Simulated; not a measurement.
# LaCo5 (P6/mmm): from the listed cell to zero pressure, part 3 of 4

Where does the pressure of LaCo5 (P6/mmm) vanish?

DFT r²SCAN, scalar-relativistic, plane waves, PAW.

## (4) Volume adjusted, run 3

File input.yaml:

```yaml
crystal:
  lattice:
    - [5.1337366031, 0.0, 0.0]
    - [-2.5668683016, 4.4459463147, 0.0]
    - [0.0, 0.0, 3.8496320827]
  atoms:
    - { symbol: La, position: [0.0, 0.0, 0.0] }
    - { symbol: Co, position: [0.3333333333, 0.6666666667, 0.0], spin: 2.04 }
    - { symbol: Co, position: [0.6666666667, 0.3333333333, 0.0], spin: 2.04 }
    - { symbol: Co, position: [0.5, 0.0, 0.5], spin: 2.01 }
    - { symbol: Co, position: [0.5, 0.5, 0.5], spin: 2.01 }
    - { symbol: Co, position: [0.0, 0.5, 0.5], spin: 2.01 }
basis:
  ecutwfc: 500
  ecutrho_ratio: 4
kpoints:
  mp_grid: { grid: [10, 10, 10] }
hamiltonian:
  xc: r2scan
scf:
  occupations: { method: gaussian, width: 0.05 }
output:
  forces: true
  stress: true
  eigenvalues: true
  populations: true
magnetization:
  spin_polarized: true
relax:
  f_tol: 0.01
  max_steps: 40
  cell: { stress_tol: 0.1, fix: [volume] }
```

Run with:

```bash
dft run input.yaml --threads 4 --pin off --max-ram 10240MiB --backend cpu --events-out ev --progress --plain --runs-dir out
```

The log of the run:

```text
Warning: RAYON_NUM_THREADS=4 ignored (pool sized by the plan → 4); use --threads N
La: projections on atomic orbitals take those of the free atom [Kr 4d10] 4f0 5s2 5p6 5d1 6s2, of charge +0.00 (hamiltonian.pseudopotentials.projection_atoms); the dataset's partial waves leave at most 1.9e-5 of an orbital's norm unspanned inside its sphere
Engine: dft, x86_64-unknown-linux-gnu
Pseudopotentials: kind: paw
Pseudopotential: La, paw, valence charge 11, recommended cutoff 500 eV (meta_gga), La.paw
Pseudopotential: Co, paw, valence charge 17, recommended cutoff 500 eV (meta_gga), Co.paw
Functional definition: r2SCAN
  parameter k0 = 0.174
  parameter k1 = 0.065
  parameter a1 = 4.9479
  exchange = r2scan_x(k0 = k0, k1 = k1, a1 = a1)
  correlation = r2scan_c
Crystal: 6 atoms, lattice volume = 87.865 Å³
Basis set: ecut = 500 eV, 2235 PW (Γ), exchange–correlation on 160×160×120 points (64 copies of the dense FFT grid, shifted against one another)
Bands: 64, of which v1, the nominal top of the filled ones, is band 48 counted from 1 (47 counted from 0)
Symmetry: 24 space group operations
Space group: P6/mmm (ITA 191), of the structure as read, at distance tolerance 4.4e-5 Å
Magnetic group: BNS 191.233 (UNI 1463), of the structure as read, at distance tolerance 4.4e-5 Å
k-points: 84 of 1000
Non-local potential: La, projectors of the file, l = 0: 3, l = 1: 2, l = 2: 2, l = 3: 3
Non-local potential: Co, projectors of the file, l = 0: 3, l = 1: 2, l = 2: 3, l = 3: 1
PAW form: soft (Blöchl's): semilocal exchange-correlation on the pseudo side does not see the compensation charge
PAW frozen core: La, regenerated for the run's functional (the file was generated under x = pbe(κ = 0.804, μ = 0.2195149727645171), c = pbe(β = 0.06672455060314922))
PAW frozen core: Co, regenerated for the run's functional (the file was generated under x = pbe(κ = 0.804, μ = 0.2195149727645171), c = pbe(β = 0.06672455060314922))
PAW one-centre angular grid: La, 974 points (default); XC on 160 Gauss nodes
PAW one-centre angular grid: Co, 590 points (default); XC on 160 Gauss nodes
Initial density: superposition of atomic densities (chi_scale 0.1, normalization cell, long waves kept (reshape's long-wave potential 0.00 eV rms))
Starting moments: Σ|m| = 10.11 μB on 5 of 6 sites
Initial wavefunctions: pseudopotential atomic-orbital guess
Functional: x = r2scan, c = r2scan; τ floored in thin density (d = 2e-4 eV/Å³)
SCF iter   1: F=—  HF=-31923.378561 eV  |F-HF|=—  |Δ(HF+E_count)|=         —  Δρ=1.12e-1 (↑5.00e-2 ↓1.12e-1)  dr2=1.64e1  dr2_τ=7.66e-2  dr2_m=8.53e-1  M=9.511 μB ∫|m|=10.715 μB  β_m=1.00  ethr=3.10e-3  ⟨swp⟩=4.9  Hψ=32476  notcnv=0  defer=3
Mixer restart at iter 1: flushing history
preconditioner: auto → Kerker (q_TF=auto, 2.769 Å⁻¹)  [metal: Δε(μ)=0.002 eV  Ē_g=6.525 eV  σ=0.050 eV  W_gap=0.03  n_scr=26 (ndim 8)  ℏωp=29.1 eV  f_vac=0.000  D(μ)=7.89/eV (n_scr^D=82)]
spin=Collinear: Kerker preconditioning applied to the charge; magnetization (m = ρ↑ − ρ↓) channel mixes plain (no charge-response kernel on spin).
SCF iter   2: F=—  HF=-31918.555352 eV  |F-HF|=—  |Δ(HF+E_count)|=    4.82e0  Δρ=2.11e-2 (↑1.13e-2 ↓2.11e-2)  dr2=6.36e-1  dr2_τ=8.73e-2  dr2_m=6.56e-2  M=9.087 μB ∫|m|=11.069 μB  β_m=1.00  ethr=3.10e-3  ⟨swp⟩=3.1  Hψ=22625  notcnv=0  defer=1077  κ⁻¹=1.0e0(r=1)
SCF iter   3: F=—  HF=-31919.665808 eV  |F-HF|=—  |Δ(HF+E_count)|=    1.11e0  Δρ=1.20e-2 (↑9.05e-3 ↓1.20e-2)  dr2=1.33e-1  dr2_τ=4.82e-3  dr2_m=6.90e-3  M=8.721 μB ∫|m|=11.128 μB  β_m=1.00  ethr=6.62e-4  ⟨swp⟩=2.5  Hψ=16810  notcnv=0  defer=1135  κ⁻¹=1.5e-2(r=2)
SCF iter   4: F=—  HF=-31920.565668 eV  |F-HF|=—  |Δ(HF+E_count)|=         —  Δρ=3.05e-2 (↑1.11e-2 ↓3.05e-2)  dr2=5.55e-1  dr2_τ=4.11e-3  dr2_m=2.69e-1  M=9.515 μB ∫|m|=11.817 μB  β_m=1.00  ethr=1.38e-4  ⟨swp⟩=2.5  Hψ=16730  notcnv=0  defer=1133
Mixer restart at iter 4: flushing history
SCF iter   5: F=—  HF=-31921.805668 eV  |F-HF|=—  |Δ(HF+E_count)|=    1.24e0  Δρ=7.25e-2 (↑2.14e-2 ↓7.25e-2)  dr2=5.17e0  dr2_τ=2.30e-2  dr2_m=6.08e-1  M=8.159 μB ∫|m|=10.676 μB  β_m=1.00  ethr=5.21e-5  ⟨swp⟩=3.3  Hψ=24883  notcnv=0  defer=1125
SCF iter   6: F=—  HF=-31921.944164 eV  |F-HF|=—  |Δ(HF+E_count)|=   1.38e-1  Δρ=1.74e-2 (↑1.43e-2 ↓1.74e-2)  dr2=1.07e0  dr2_τ=3.19e-2  dr2_m=3.19e-3  M=8.114 μB ∫|m|=10.663 μB  β_m=1.00  ethr=5.21e-5  ⟨swp⟩=3.0  Hψ=26614  notcnv=0  defer=1209  κ⁻¹=1.0e0(r=1)
SCF iter   7: F=—  HF=-31922.155231 eV  |F-HF|=—  |Δ(HF+E_count)|=   2.11e-1  Δρ=8.17e-3 (↑6.15e-3 ↓8.17e-3)  dr2=3.97e-1  dr2_τ=7.36e-4  dr2_m=1.89e-3  M=8.035 μB ∫|m|=10.615 μB  β_m=1.00  ethr=5.21e-5  ⟨swp⟩=2.9  Hψ=21610  notcnv=0  defer=1219  κ⁻¹=3.7e-2(r=2)
SCF iter   8: F=—  HF=-31922.157590 eV  |F-HF|=—  |Δ(HF+E_count)|=   2.36e-3  Δρ=4.55e-3 (↑4.33e-3 ↓4.55e-3)  dr2=1.58e-1  dr2_τ=1.21e-3  dr2_m=1.28e-3  M=7.924 μB ∫|m|=10.535 μB  β_m=1.00  ethr=5.21e-5  ⟨swp⟩=2.2  Hψ=17091  notcnv=0  defer=1234  κ⁻¹=4.2e-3(r=3)
SCF iter   9: F=—  HF=-31922.056239 eV  |F-HF|=—  |Δ(HF+E_count)|=   1.01e-1  Δρ=8.18e-3 (↑3.45e-3 ↓8.18e-3)  dr2=5.59e-2  dr2_τ=6.45e-4  dr2_m=5.64e-3  M=7.813 μB ∫|m|=10.451 μB  β_m=1.00  ethr=5.21e-5  ⟨swp⟩=3.0  Hψ=19439  notcnv=0  defer=1221  κ⁻¹=7.0e-4(r=4)
SCF iter  10: F=—  HF=-31922.116646 eV  |F-HF|=—  |Δ(HF+E_count)|=   6.04e-2  Δρ=4.51e-3 (↑2.62e-3 ↓4.51e-3)  dr2=3.03e-2  dr2_τ=8.80e-5  dr2_m=8.63e-4  M=7.878 μB ∫|m|=10.516 μB  β_m=1.00  ethr=5.21e-5  ⟨swp⟩=2.0  Hψ=16498  notcnv=0  defer=1253  κ⁻¹=3.8e-4(r=5)
SCF iter  11: F=—  HF=-31922.131860 eV  |F-HF|=—  |Δ(HF+E_count)|=   1.52e-2  Δρ=9.56e-4 (↑8.01e-4 ↓9.56e-4)  dr2=1.80e-3  dr2_τ=5.30e-5  dr2_m=2.83e-5  M=7.965 μB ∫|m|=10.608 μB  β_m=1.00  ethr=3.16e-5  ⟨swp⟩=2.1  Hψ=19106  notcnv=0  defer=1253  κ⁻¹=7.0e-5(r=6)
SCF iter  12: F=—  HF=-31922.129761 eV  |F-HF|=—  |Δ(HF+E_count)|=   2.10e-3  Δρ=8.20e-4 (↑7.34e-4 ↓8.20e-4)  dr2=8.82e-4  dr2_τ=1.31e-5  dr2_m=1.22e-5  M=7.968 μB ∫|m|=10.628 μB  β_m=1.00  ethr=1.88e-6  ⟨swp⟩=2.0  Hψ=15979  notcnv=0  defer=1253  κ⁻¹=4.1e-5(r=7)
SCF iter  13: F=—  HF=-31922.132632 eV  |F-HF|=—  |Δ(HF+E_count)|=   2.87e-3  Δρ=1.00e-3 (↑5.44e-4 ↓1.00e-3)  dr2=1.26e-3  dr2_τ=4.56e-6  dr2_m=5.48e-5  M=7.944 μB ∫|m|=10.614 μB  β_m=1.00  ethr=9.18e-7  ⟨swp⟩=2.0  Hψ=20243  notcnv=0  defer=1253  κ⁻¹=5.8e-6(r=8)
SCF iter  14: F=—  HF=-31922.132691 eV  |F-HF|=—  |Δ(HF+E_count)|=   5.85e-5  Δρ=5.30e-4 (↑3.45e-4 ↓5.30e-4)  dr2=4.17e-4  dr2_τ=1.85e-6  dr2_m=9.15e-6  M=7.941 μB ∫|m|=10.605 μB  β_m=1.00  ethr=9.18e-7  ⟨swp⟩=1.6  Hψ=12832  notcnv=0  defer=1253  κ⁻¹=2.3e-5(r=8)
SCF iter  15: F=—  HF=-31922.132538 eV  |F-HF|=—  |Δ(HF+E_count)|=   1.53e-4  Δρ=1.50e-4 (↑1.50e-4 ↓1.06e-4)  dr2=3.31e-5  dr2_τ=3.83e-7  dr2_m=3.80e-6  M=7.943 μB ∫|m|=10.602 μB  β_m=1.00  ethr=4.35e-7  ⟨swp⟩=1.5  Hψ=12751  notcnv=0  defer=1253  κ⁻¹=4.3e-6(r=8)
SCF iter  16: F=—  HF=-31922.132527 eV  |F-HF|=—  |Δ(HF+E_count)|=   1.08e-5  Δρ=1.87e-4 (↑8.08e-5 ↓1.87e-4)  dr2=3.45e-5  dr2_τ=3.26e-7  dr2_m=2.62e-6  M=7.942 μB ∫|m|=10.603 μB  β_m=1.00  ethr=3.45e-8  ⟨swp⟩=2.0  Hψ=18721  notcnv=0  defer=1253  κ⁻¹=3.9e-6(r=8)
SCF iter  17: F=—  HF=-31922.132525 eV  |F-HF|=—  |Δ(HF+E_count)|=   2.00e-6  Δρ=5.62e-5 (↑5.62e-5 ↓5.06e-5)  dr2=4.75e-6  dr2_τ=9.25e-8  dr2_m=6.11e-8  M=7.944 μB ∫|m|=10.606 μB  β_m=1.00  ethr=3.45e-8  ⟨swp⟩=2.0  Hψ=14645  notcnv=0  defer=1253  κ⁻¹=7.4e-6(r=8)
SCF iter  18: F=—  HF=-31922.132527 eV  |F-HF|=—  |Δ(HF+E_count)|=   1.94e-6  Δρ=3.97e-5 (↑1.89e-5 ↓3.97e-5)  dr2=2.00e-6  dr2_τ=1.23e-8  dr2_m=2.17e-7  M=7.943 μB ∫|m|=10.605 μB  β_m=1.00  ethr=4.95e-9  ⟨swp⟩=2.0  Hψ=18336  notcnv=0  defer=1253  κ⁻¹=4.0e-6(r=8)
SCF iter  19: F=—  HF=-31922.132531 eV  |F-HF|=—  |Δ(HF+E_count)|=   3.54e-6  Δρ=1.11e-5 (↑8.99e-6 ↓1.11e-5)  dr2=1.66e-7  dr2_τ=4.32e-9  dr2_m=5.02e-9  M=7.943 μB ∫|m|=10.604 μB  β_m=1.00  ethr=2.08e-9  ⟨swp⟩=2.0  Hψ=15467  notcnv=0  defer=1253  κ⁻¹=9.5e-6(r=8)
SCF iter  20: F=—  HF=-31922.132531 eV  |F-HF|=—  |Δ(HF+E_count)|=   2.63e-7  Δρ=9.96e-6 (↑5.98e-6 ↓9.96e-6)  dr2=1.10e-7  dr2_τ=2.05e-9  dr2_m=6.79e-9  M=7.942 μB ∫|m|=10.603 μB  β_m=1.00  ethr=1.73e-10  ⟨swp⟩=2.0  Hψ=18861  notcnv=0  defer=1253  κ⁻¹=1.5e-5(r=8)
SCF iter  21: F=—  HF=-31922.132531 eV  |F-HF|=—  |Δ(HF+E_count)|=   1.92e-8  Δρ=5.20e-6 (↑4.17e-6 ↓5.20e-6)  dr2=3.40e-8  dr2_τ=8.39e-10  dr2_m=8.23e-10  M=7.942 μB ∫|m|=10.604 μB  β_m=1.00  ethr=1.15e-10  ⟨swp⟩=2.0  Hψ=16602  notcnv=0  defer=1253  κ⁻¹=6.4e-6(r=8)
SCF iter  22: F=—  HF=-31922.132531 eV  |F-HF|=—  |Δ(HF+E_count)|=   7.26e-8  Δρ=2.36e-6 (↑1.86e-6 ↓2.36e-6)  dr2=9.41e-9  dr2_τ=9.61e-11  dr2_m=1.99e-10  M=7.942 μB ∫|m|=10.603 μB  β_m=1.00  ethr=3.54e-11  ⟨swp⟩=2.0  Hψ=18841  notcnv=0  defer=1253  κ⁻¹=1.7e-6(r=8)
SCF iter  23: F=-31922.132531 eV  HF=-31922.132531 eV  |F-HF|=6.29e-10  |Δ(HF+E_count)|=   4.40e-9  Δρ=1.83e-6 (↑1.13e-6 ↓1.83e-6)  dr2=3.50e-9  dr2_τ=3.35e-11  dr2_m=3.56e-10  M=7.942 μB ∫|m|=10.603 μB  ethr=9.80e-12  ⟨swp⟩=7.5  Hψ=39840  notcnv=0
SCF 1 converged in 23 iterations: F = -31922.132531 eV  dr2 = 3.50e-9
relax step   1: F+E_penalty+E_count = -31922.13253115 eV  Δ(F+E_penalty+E_count) = +0.000e0 eV  max|allowed force component| = 3.161e-17 eV/Å  Δτ_max = 0.0000 Å  P = +0.107 GPa  Ω = 87.865 Å³  fix = [volume]  reactions: volume +0.107 GPa  (23 SCF iters, dr2 threshold 1.00e-7 eV, accepted)
[... 19 lines left out ...]
relax step   2: F+E_penalty+E_count = -31922.13272316 eV  Δ(F+E_penalty+E_count) = -1.920e-4 eV  max|allowed force component| = 4.626e-17 eV/Å  Δτ_max = 0.0000 Å  P = +0.141 GPa  Ω = 87.865 Å³  energy of the carried Pulay correction = -1.603e-6 eV  fix = [volume]  reactions: volume +0.141 GPa  (13 SCF iters, dr2 threshold 1.95e-7 eV, accepted)
[... 19 lines left out ...]
relax step   3: F+E_penalty+E_count = -31922.13287472 eV  Δ(F+E_penalty+E_count) = -1.516e-4 eV  max|allowed force component| = 1.850e-17 eV/Å  Δτ_max = 0.0000 Å  P = +0.209 GPa  Ω = 87.865 Å³  energy of the carried Pulay correction = -4.827e-6 eV  fix = [volume]  reactions: volume +0.209 GPa  (15 SCF iters, dr2 threshold 8.69e-8 eV, accepted)
[... 17 lines left out ...]
relax step   4: F+E_penalty+E_count = -31922.13287045 eV  Δ(F+E_penalty+E_count) = +4.277e-6 eV  max|allowed force component| = 3.624e-17 eV/Å  Δτ_max = 0.0000 Å  P = +0.209 GPa  Ω = 87.865 Å³  fix = [volume]  reactions: volume +0.209 GPa  stress off target by 7.72e-4 GPa on what of the cell is left free  SCF on the basis re-selected at this cell (its energy is not comparable with the rows above)  (13 SCF iters)
basis re-selected at this cell: Δ(F+E_penalty+E_count) = +4.277e-6 eV, ΔP = +0.000 GPa vs the last step (what re-selecting the basis moved, of the pressure what is left beyond the Pulay correction that the steps carried, after the strain that the cell walked since its last selection, with what the two solves' SCF thresholds leave and, on support functions, any second-order correction that the steps lacked; it is no measure of the basis error at this ecutwfc). This SCF's stress stands 7.72e-4 GPa from its target on what of the cell is left free (relax.cell.stress_tol is 1.00e-1 GPa) and its largest allowed force component is 3.62e-17 eV/Å (relax.f_tol is 1.00e-2 eV/Å): within both
SCF converged after 13 iterations
Stability not checked: this state was not tested for a lower state beside it, because the mixer in use, unlike msr1, does not test its closes by its own steps (another_mixer; see scf.mixing.algorithm and scf.lower_state_search)
Magnetization: 7.9506 μB (51.9753 up, 44.0247 down)
Absolute magnetization: 10.6065 μB (∫|ρ↑−ρ↓|, with the PAW one-centre terms)
Spin contamination: 0.6635 ħ² per cell (⟨S²⟩ above its minimum at these occupations)
Per-site moments (μB) at R_I (Å): [(-0.2582416929083598, 1.2245012026614934), (1.860798744769236, 1.0007155794061198), (1.8607987447692367, 1.0007155794061195), (1.8372292614411079, 1.0007155794061198), (1.8372292614411083, 1.00071557940612), (1.8372292614411085, 1.0007155794061195)]
Free energy (F): -31922.132870 eV
Harris-Foulkes:  -31922.132870 eV  (|F-HF|=7.28e-11)
Internal energy: -31922.122229 eV  (E = F + TS)
E sigma→0 (E₀):  -31922.127550 eV
Entropy (-TS):   -0.010641 eV (-1.774 meV/atom)
Fermi energy:    16.329962 eV
--- Per-component energies (eV) ---
  E_band       = -1550.975577
  E_kinetic    = 2465.322433
  E_local      = -18068.684566  (includes V_loc(G=0)·N_el)
  E_nonlocal   = 2376.595530
  E_hartree    = 7754.280815
  E_xc         = -919.728411
  E_vxc        = -1309.158608  (∫ρ·V_xc dr)
  E_paw        = -13059.705933  (= ΣΔE_a)
  E_vpaw       = -2605.436406  (= ΣTr[D̂ρ^β])
  E_aug_tail   = 0.000172  (compensation charges beyond the density's cutoff)
  E_vtau       = 81.823889  (kinetic-family band-sum trace: ∫τ·v_τ [+ j·A + Jᵃ·Aᵃ] dr)
  E_ewald      = -12468.794751
  E_core_change = -1.407519  (= ΣΔE_core)
  E_smearing   = -0.010641  (= −TS)
  E_closure    = -0.000000  (closes the sum)
  Σ components = -31922.132870   (vs F -31922.132870, Δ=0.00e0)
--- Forces (eV/Å), atoms counted from 1 ---
  atom   1  La     0.00000000     0.00000000     0.00000000
  atom   2  Co     0.00000000     0.00000000     0.00000000
  atom   3  Co     0.00000000    -0.00000000     0.00000000
  atom   4  Co     0.00000000     0.00000000     0.00000000
  atom   5  Co    -0.00000000    -0.00000000     0.00000000
  atom   6  Co    -0.00000000     0.00000000     0.00000000
  max |Σ_I F_I| component: 1.85e-17 eV/Å
--- Stress (GPa, compression-positive) ---
        0.209408      -0.000000       0.000000
       -0.000000       0.209408       0.000000
        0.000000       0.000000       0.208251
  P = ⅓ Tr σ = 0.2090 GPa (2.090 kbar)
--- Band table (eV; the first three rows and the last of 168) ---
  k-point 0 ↑: bands = ["-84.1516", "-84.1400", "-84.0540", "-84.0470", "-84.0470", "-46.2903", "-46.2221", "-46.0022", "-45.9219", "-45.9219", "-45.9121", "-45.9121", "-45.8717", "-45.8189", "-45.8189", "-45.7695", "-45.7695", "-45.7329", "-45.7329", "-45.6888", "-16.6719", "-0.1554", "-0.1554", "0.1844", "8.3176", "10.6297", "11.5598", "11.5598", "11.7168", "11.7168", "12.0080", "12.0080", "12.0709", "12.1556", "12.1758", "12.7918", "12.7918", "13.2515", "13.2515", "13.3581", "13.3581", "13.4350", "13.4672", "13.7089", "13.7089", "14.2051", "14.2051", "14.7437", "15.0848", "15.0848", "15.8467", "16.6927", "16.6927", "17.8037", "18.1281", "18.4234", "18.4234", "19.6660", "19.6821", "19.6821", "20.1042", "20.1814", "20.1814", "20.4280"]
[... 3 lines left out ...]
--- Relaxed structure (3 steps of the walk, 3 accepted, 1 SCFs on fresh bases) ---
  F+E_penalty+E_count = -31922.13287045 eV   max|allowed force component| = 3.624e-17 eV/Å   (the final SCF, on the basis selected at the relaxed cell)
  cell:  # Å, volume = 87.8652 Å³
    - [5.141571628942792, 2.891160367516015e-11, 0.0]
    - [-2.570785814496434, 4.45273164602734, 0.0]
    - [0.0, 0.0, 3.837908435699812]
  atoms:
    - { symbol: La, position: [-2.3304053796746376e-35, -9.776809211543377e-36, 0.0] }
    - { symbol: Co, position: [0.33333333333333326, 0.6666666666666666, 0.0] }
    - { symbol: Co, position: [0.6666666666666667, 0.33333333333333326, 0.0] }
    - { symbol: Co, position: [0.5, 0.0, 0.49999999999999994] }
    - { symbol: Co, position: [0.5, 0.4999999999999999, 0.49999999999999994] }
    - { symbol: Co, position: [-5.551115123125783e-17, 0.49999999999999994, 0.49999999999999994] }
--- Löwdin populations: 6 sites ---
  site symbol       q [e]    m [muB]
     0     La     11.5603    -0.7150
     1     Co     16.6648     1.8443
     2     Co     16.6648     1.8443
     3     Co     16.6785     1.8174
     4     Co     16.6785     1.8174
     5     Co     16.6785     1.8174
  spilling = 0.011193 (of n_electrons = 96.000000)
```

Wall time 3.3 min (4 threads of Intel Xeon Platinum 8175M at 2.50GHz (Skylake/Cascade Lake), shared host); peak memory 1.4 GiB.

Step by step:

| step | energy from step 1 (meV/atom) | largest force component (eV/Å) | pressure (GPa) | volume (Å³/atom) |
| --- | --- | --- | --- | --- |
| 1 | 0.0 | 0.000 | 0.11 | 14.644 |
| 2 | 0.0 | 0.000 | 0.14 | 14.644 |
| 3 | -0.1 | 0.000 | 0.21 | 14.644 |
| 4 | -0.1 | 0.000 | 0.21 | 14.644 |

Step 1 is the start. Step 4 repeats the geometry before it on a plane-wave basis chosen anew for the final cell, which leaves the energy as it was.

Read off: volume 14.644 Å³/atom, pressure 0.21 GPa, a metal on this mesh, moments in the atoms' spheres La -0.26; Co 1.86, 1.84 μB.

(Part 3 of 4 ends here.)
